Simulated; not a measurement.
# TiCr2: a trial structure relaxed, part 2 of 4

Aim: relax TiCr2 from this start, cuprite type (Pn-3m, No. 224), and see where it ends.

DFT PBE, scalar-relativistic, plane waves, PAW.

### 4 Relaxing cell and atoms (candidate A)


File input.yaml:

```yaml
crystal:
  lattice:
    - [4.9403743346, 0.0, 0.0]
    - [0.0, 4.9403743346, 0.0]
    - [0.0, 0.0, 4.9403743346]
  atoms:
    - { symbol: Ti, position: [0.0, 0.0, 0.0], spin: -0.45 }
    - { symbol: Ti, position: [0.5, 0.5, 0.5], spin: -0.45 }
    - { symbol: Cr, position: [0.25, 0.25, 0.25], spin: 2.51 }
    - { symbol: Cr, position: [0.25, 0.75, 0.75], spin: 2.51 }
    - { symbol: Cr, position: [0.75, 0.75, 0.25], spin: 2.51 }
    - { symbol: Cr, position: [0.75, 0.25, 0.75], spin: 2.51 }
basis:
  ecutwfc: 420
kpoints:
  mp_grid: { grid: [8, 8, 8] }
hamiltonian:
  xc: pbe
scf:
  occupations: { method: gaussian, width: 0.1 }
output:
  forces: true
  stress: true
  eigenvalues: true
  populations: true
magnetization:
  spin_polarized: true
relax:
  adjacent_minimum: "off"
  f_tol: 0.01
  max_steps: 80
  cell: { stress_tol: 0.05 }
```

The run is started by

```bash
$ dft run input.yaml --threads 1 --pin off --max-ram 2560MiB --backend cpu --events-out ev --progress --plain --runs-dir out
```

The log of the run:

```text
Warning: RAYON_NUM_THREADS=1 ignored (pool sized by the plan → 1); use --threads N
Engine: dft, x86_64-unknown-linux-gnu
Pseudopotentials: kind: paw
Pseudopotential: Ti, paw, valence charge 12, recommended cutoff 420 eV (normal), Ti.paw
Pseudopotential: Cr, paw, valence charge 14, recommended cutoff 420 eV (normal), Cr.paw
Functional definition: PBE
  parameter kappa = 0.804
  parameter beta = 0.06672455060314922
  exchange = pbe_x(kappa = kappa, mu = beta*pi^2/3)
  correlation = pbe_c(beta = beta)
Crystal: 6 atoms, lattice volume = 120.581 Å³
Basis set: ecut = 420 eV, 2373 PW (Γ), exchange–correlation on 72×72×72 points (8 copies of the dense FFT grid, shifted against one another)
Bands: 55, of which v1, the nominal top of the filled ones, is band 40 counted from 1 (39 counted from 0)
Symmetry: 48 space group operations
Space group: Pn-3m (ITA 224), of the structure as read, at distance tolerance 4.9e-5 Å
Magnetic group: BNS 224.110 (UNI 1612), of the structure as read, at distance tolerance 4.9e-5 Å
k-points: 35 of 512
Non-local potential: Ti, projectors of the file, l = 0: 3, l = 1: 2, l = 2: 3, l = 3: 1
Non-local potential: Cr, projectors of the file, l = 0: 3, l = 1: 2, l = 2: 3, l = 3: 1
PAW form: soft (Blöchl's): semilocal exchange-correlation on the pseudo side does not see the compensation charge
PAW one-centre angular grid: Ti, 590 points (default); XC on 64 Gauss nodes
PAW one-centre angular grid: Cr, 590 points (default); XC on 64 Gauss nodes
Initial density: superposition of atomic densities (chi_scale 0.1, normalization cell)
Starting moments: Σ|m| = 10.94 μB on 6 of 6 sites
Initial wavefunctions: pseudopotential atomic-orbital guess
Functional: x = pbe(κ = 0.804, μ = 0.2195149727645171), c = pbe(β = 0.06672455060314922)
SCF iter   1: F=—  HF=-18491.555107 eV  |F-HF|=—  |Δ(HF+E_count)|=         —  Δρ=6.28e-2 (↑6.28e-2 ↓5.69e-2)  dr2=2.13e1  dr2_m=1.23e-1  M=8.709 μB ∫|m|=9.727 μB  β_m=0.30  ethr=3.10e-3  ⟨swp⟩=5.1  Hψ=12151  notcnv=0
Mixer restart at iter 1: flushing history
preconditioner: auto → Kerker (q_TF=auto, 2.548 Å⁻¹)  [metal: Δε(μ)=0.010 eV  Ē_g=3.730 eV  σ=0.100 eV  W_gap=0.06  n_scr=32 (ndim 8)  ℏωp=19.1 eV  f_vac=0.000  D(μ)=8.81/eV (n_scr^D=92)]
spin=Collinear: Kerker preconditioning applied to the charge; magnetization (m = ρ↑ − ρ↓) channel mixes plain (no charge-response kernel on spin).
SCF iter   2: F=—  HF=-18494.248193 eV  |F-HF|=—  |Δ(HF+E_count)|=    2.69e0  Δρ=3.62e-2 (↑2.06e-2 ↓3.62e-2)  dr2=5.77e0  dr2_m=1.46e-1  M=8.890 μB ∫|m|=10.228 μB  β_m=0.40  ethr=3.10e-3  ⟨swp⟩=3.0  Hψ=8112  notcnv=0  defer=352
SCF iter   3: F=—  HF=-18496.605590 eV  |F-HF|=—  |Δ(HF+E_count)|=    2.36e0  Δρ=1.96e-2 (↑1.73e-2 ↓1.96e-2)  dr2=1.42e0  dr2_m=1.45e-1  M=9.066 μB ∫|m|=10.637 μB  β_m=0.70  ethr=3.10e-3  ⟨swp⟩=3.0  Hψ=6255  notcnv=0  defer=332
SCF iter   4: F=—  HF=-18496.934988 eV  |F-HF|=—  |Δ(HF+E_count)|=   3.29e-1  Δρ=1.14e-2 (↑1.14e-2 ↓3.66e-3)  dr2=1.43e-1  dr2_m=4.81e-2  M=9.488 μB ∫|m|=11.347 μB  β_m=0.85  ethr=1.78e-3  ⟨swp⟩=2.9  Hψ=6338  notcnv=0  defer=335
SCF iter   5: F=—  HF=-18497.163033 eV  |F-HF|=—  |Δ(HF+E_count)|=         —  Δρ=1.36e-2 (↑1.36e-2 ↓7.41e-3)  dr2=7.92e-2  dr2_m=1.14e-1  M=10.131 μB ∫|m|=12.153 μB  β_m=0.85  ethr=1.78e-4  ⟨swp⟩=2.1  Hψ=5611  notcnv=0  defer=346
Mixer restart at iter 5: flushing history
SCF iter   6: F=—  HF=-18497.137170 eV  |F-HF|=—  |Δ(HF+E_count)|=   2.59e-2  Δρ=5.71e-3 (↑3.94e-3 ↓5.71e-3)  dr2=8.49e-2  dr2_m=2.02e-3  M=10.117 μB ∫|m|=12.208 μB  β_m=0.79  ethr=9.90e-5  ⟨swp⟩=2.1  Hψ=6940  notcnv=0  defer=346
SCF iter   7: F=—  HF=-18497.156434 eV  |F-HF|=—  |Δ(HF+E_count)|=   1.93e-2  Δρ=5.45e-3 (↑5.45e-3 ↓1.16e-3)  dr2=2.64e-2  dr2_m=1.02e-2  M=10.193 μB ∫|m|=12.334 μB  β_m=0.75  ethr=9.90e-5  ⟨swp⟩=2.0  Hψ=6996  notcnv=0  defer=346
SCF iter   8: F=—  HF=-18497.152546 eV  |F-HF|=—  |Δ(HF+E_count)|=   3.89e-3  Δρ=1.57e-3 (↑1.57e-3 ↓4.35e-4)  dr2=1.82e-3  dr2_m=9.70e-4  M=10.177 μB ∫|m|=12.346 μB  β_m=0.88  ethr=3.29e-5  ⟨swp⟩=2.0  Hψ=5389  notcnv=0  defer=344
SCF iter   9: F=—  HF=-18497.152444 eV  |F-HF|=—  |Δ(HF+E_count)|=   1.02e-4  Δρ=5.20e-4 (↑5.20e-4 ↓9.93e-5)  dr2=2.46e-4  dr2_m=9.01e-5  M=10.178 μB ∫|m|=12.359 μB  β_m=0.92  ethr=2.27e-6  ⟨swp⟩=2.1  Hψ=4826  notcnv=0  defer=345
SCF iter  10: F=—  HF=-18497.152435 eV  |F-HF|=—  |Δ(HF+E_count)|=   9.42e-6  Δρ=7.61e-5 (↑7.61e-5 ↓4.76e-5)  dr2=1.43e-5  dr2_m=1.32e-6  M=10.178 μB ∫|m|=12.361 μB  β_m=0.86  ethr=3.07e-7  ⟨swp⟩=2.4  Hψ=5540  notcnv=0  defer=345
SCF iter  11: F=—  HF=-18497.152449 eV  |F-HF|=—  |Δ(HF+E_count)|=   1.43e-5  Δρ=1.17e-5 (↑6.19e-6 ↓1.17e-5)  dr2=2.36e-7  dr2_m=3.53e-8  M=10.178 μB ∫|m|=12.362 μB  β_m=0.93  ethr=1.78e-8  ⟨swp⟩=2.0  Hψ=5364  notcnv=0  defer=345
SCF iter  12: F=—  HF=-18497.152449 eV  |F-HF|=—  |Δ(HF+E_count)|=   1.37e-7  Δρ=4.44e-6 (↑4.44e-6 ↓2.11e-6)  dr2=3.59e-8  dr2_m=7.87e-9  M=10.178 μB ∫|m|=12.362 μB  β_m=0.96  ethr=2.95e-10  ⟨swp⟩=2.0  Hψ=4918  notcnv=0  defer=345
SCF iter  13: F=-18497.152449 eV  HF=-18497.152449 eV  |F-HF|=4.99e-9  |Δ(HF+E_count)|=   2.39e-9  Δρ=2.20e-6 (↑2.20e-6 ↓5.73e-7)  dr2=7.03e-9  dr2_m=1.20e-9  M=10.178 μB ∫|m|=12.362 μB  ethr=4.49e-11  ⟨swp⟩=8.6  Hψ=14489  notcnv=0
SCF 1 converged in 13 iterations: F = -18497.152449 eV  dr2 = 7.03e-9
relax step   1: F+E_penalty+E_count = -18497.15244915 eV  Δ(F+E_penalty+E_count) = +0.000e0 eV  max|allowed force component| = 1.156e-18 eV/Å  Δτ_max = 0.0000 Å  P = +0.160 GPa  Ω = 120.581 Å³  (13 SCF iters, dr2 threshold 1.00e-7 eV, accepted)
[... 14 lines left out ...]
relax step   2: F+E_penalty+E_count = -18497.15253425 eV  Δ(F+E_penalty+E_count) = -8.510e-5 eV  max|allowed force component| = 1.079e-17 eV/Å  Δτ_max = 0.0000 Å  P = +0.085 GPa  Ω = 120.749 Å³  energy of the carried Pulay correction = -4.315e-5 eV  (7 SCF iters, dr2 threshold 6.42e-8 eV, accepted)
[... 12 lines left out ...]
relax step   3: F+E_penalty+E_count = -18497.15253600 eV  Δ(F+E_penalty+E_count) = -1.752e-6 eV  max|allowed force component| = 5.301e-18 eV/Å  Δτ_max = 0.0000 Å  P = +0.000 GPa  Ω = 120.940 Å³  energy of the carried Pulay correction = -9.237e-5 eV  (8 SCF iters, dr2 threshold 1.82e-8 eV, accepted)
[... 14 lines left out ...]
relax step   4: F+E_penalty+E_count = -18497.15263020 eV  Δ(F+E_penalty+E_count) = -9.420e-5 eV  max|allowed force component| = 5.301e-18 eV/Å  Δτ_max = 0.0000 Å  P = -0.000 GPa  Ω = 120.940 Å³  stress off target by 6.82e-5 GPa  SCF on the basis re-selected at this cell (its energy is not comparable with the rows above)  (9 SCF iters)
basis re-selected at this cell: Δ(F+E_penalty+E_count) = -9.420e-5 eV, ΔP = -0.000 GPa vs the last step (what re-selecting the basis moved, of the pressure what is left beyond the Pulay correction that the steps carried, after the strain that the cell walked since its last selection, with what the two solves' SCF thresholds leave and, on support functions, any second-order correction that the steps lacked; it is no measure of the basis error at this ecutwfc). This SCF's stress stands 6.82e-5 GPa from its target on what of the cell is left free (relax.cell.stress_tol is 5.00e-2 GPa) and its largest allowed force component is 5.30e-18 eV/Å (relax.f_tol is 1.00e-2 eV/Å): within both
SCF converged after 9 iterations
Magnetization: 10.1872 μB (45.0936 up, 34.9064 down)
Absolute magnetization: 12.3877 μB (∫|ρ↑−ρ↓|, with the PAW one-centre terms)
Spin contamination: 0.5328 ħ² per cell (⟨S²⟩ above its minimum at these occupations)
Per-site moments (μB) at R_I (Å): [(-0.4087108850783826, 0.8833127938023781), (-0.40871088507838216, 0.8833127938023781), (2.3109754652546637, 0.8833127938023781), (2.310975465254662, 0.8833127938023781), (2.310975465254662, 0.8833127938023781), (2.3109754652546606, 0.8833127938023781)]
Free energy (F): -18497.152630 eV
Harris-Foulkes:  -18497.152630 eV  (|F-HF|=3.64e-12)
Internal energy: -18497.116670 eV  (E = F + TS)
E sigma→0 (E₀):  -18497.134650 eV
Entropy (-TS):   -0.035960 eV (-5.993 meV/atom)
Fermi energy:    9.904102 eV
--- Per-component energies (eV) ---
  E_band       = -1434.670514
  E_kinetic    = 1937.655590
  E_local      = -9774.936426  (includes V_loc(G=0)·N_el)
  E_nonlocal   = 373.847369
  E_hartree    = 4164.040523
  E_xc         = -743.584240
  E_vxc        = -942.882613  (∫ρ·V_xc dr)
  E_paw        = -6910.343018  (= ΣΔE_a)
  E_vpaw       = -1356.437271  (= ΣTr[D̂ρ^β])
  E_aug_tail   = 0.001741  (compensation charges beyond the density's cutoff)
  E_ewald      = -7543.798211
  E_smearing   = -0.035960  (= −TS)
  E_closure    = 0.000000  (closes the sum)
  Σ components = -18497.152630   (vs F -18497.152630, Δ=0.00e0)
--- Forces (eV/Å), atoms counted from 1 ---
  atom   1  Ti    -0.00000000     0.00000000     0.00000000
  atom   2  Ti     0.00000000    -0.00000000    -0.00000000
  atom   3  Cr    -0.00000000    -0.00000000     0.00000000
  atom   4  Cr     0.00000000     0.00000000     0.00000000
  atom   5  Cr     0.00000000    -0.00000000    -0.00000000
  atom   6  Cr    -0.00000000     0.00000000    -0.00000000
  max |Σ_I F_I| component: 1.16e-18 eV/Å
--- Stress (GPa, compression-positive) ---
       -0.000068       0.000000      -0.000000
        0.000000      -0.000068      -0.000000
       -0.000000      -0.000000      -0.000068
  P = ⅓ Tr σ = -0.0001 GPa (-0.001 kbar)
--- Band table (eV; the first three rows and the last of 70) ---
  k-point 0 ↑: bands = ["-62.0785", "-62.0691", "-62.0691", "-62.0691", "-45.4894", "-45.4301", "-33.5543", "-33.5543", "-33.5543", "-33.5296", "-33.5296", "-33.5118", "-33.5118", "-33.5118", "-33.5011", "-33.5011", "-33.5011", "-33.3761", "-21.9367", "-21.9367", "-21.9367", "-21.7382", "-21.7382", "-21.7382", "4.6745", "7.0372", "7.0372", "7.0372", "7.1513", "7.1513", "8.6235", "8.7846", "8.7846", "8.7846", "8.9648", "8.9648", "9.1202", "9.1202", "9.3212", "9.3212", "9.3212", "9.6618", "9.6618", "9.6618", "10.0281", "10.0281", "10.0281", "11.9940", "11.9940", "11.9940", "12.0545", "12.5954", "12.5954", "12.5954", "14.5130"]
[... 3 lines left out ...]
--- Relaxed structure (3 steps of the walk, 3 accepted, 1 SCFs on fresh bases) ---
  F+E_penalty+E_count = -18497.15263020 eV   max|allowed force component| = 5.301e-18 eV/Å   (the final SCF, on the basis selected at the relaxed cell)
  cell:  # Å, volume = 120.9400 Å³
    - [4.9452691324164215, 4.814824860968089e-34, -1.6049416203226965e-35]
    - [4.814824860968089e-34, 4.9452691324164215, -4.012354050806741e-36]
    - [0.0, -4.012354050806741e-36, 4.9452691324164215]
  atoms:
    - { symbol: Ti, position: [-8.764515506791426e-36, 1.2302892544161613e-35, -6.586076565672901e-36] }
    - { symbol: Ti, position: [0.49999999999999994, 0.49999999999999994, 0.49999999999999994] }
    - { symbol: Cr, position: [0.24999999999999997, 0.24999999999999997, 0.24999999999999997] }
    - { symbol: Cr, position: [0.24999999999999997, 0.7499999999999999, 0.7499999999999999] }
    - { symbol: Cr, position: [0.7499999999999999, 0.7499999999999999, 0.24999999999999997] }
    - { symbol: Cr, position: [0.7499999999999999, 0.24999999999999997, 0.7499999999999999] }
--- Löwdin populations: 6 sites ---
  site symbol       q [e]    m [muB]
     0     Ti     11.8280    -0.7727
     1     Ti     11.8280    -0.7727
     2     Cr     13.9551     2.9408
     3     Cr     13.9551     2.9408
     4     Cr     13.9551     2.9408
     5     Cr     13.9551     2.9408
  spilling = 0.006547 (of n_electrons = 80.000000)
```

Wall time 47 s (1 thread of AMD EPYC 9B45 (Zen 5), shared host); peak memory 0.7 GiB.

Relaxation path:

```
step  energy from step 1 (eV/cell)  largest force component (eV/Å)  pressure (GPa)  volume (Å³)
   1                        0.0000                          0.0000            0.16       120.58
   2                       -0.0001                          0.0000            0.09       120.75
   3                       -0.0001                          0.0000            0.00       120.94
   4                       -0.0002                          0.0000            0.00       120.94
```

Step 1 is the start. Step 4 repeats the geometry before it on a plane-wave basis chosen anew for that cell, so its energy need not be comparable with the rows above.

|  | before | after | change |
| --- | --- | --- | --- |
| a (Å) | 4.940 | 4.945 | +0.1 % |
| b (Å) | 4.940 | 4.945 | +0.1 % |
| c (Å) | 4.940 | 4.945 | +0.1 % |
| volume (Å³/atom) | 20.10 | 20.16 | +0.3 % |
| shortest distance (Å) | 2.139 | 2.141 | +0.1 % |
| space group (0.01 Å) | Pn-3m | Pn-3m | same |

The run keeps the 48 symmetry operations of the start, so it could not have lowered the symmetry.

By site:

| atom | moment in the atom's sphere (μB) | Löwdin electrons |
| --- | --- | --- |
| Ti1 | -0.41 | 11.83 |
| Ti2 | -0.41 | 11.83 |
| Cr3 | 2.31 | 13.95 |
| Cr4 | 2.31 | 13.95 |
| Cr5 | 2.31 | 13.95 |
| Cr6 | 2.31 | 13.95 |

The Löwdin counts miss 0.52 of the 80 electrons, which the atomic orbitals do not span, so they are no charges.

(Continued in part 3 of 4.)
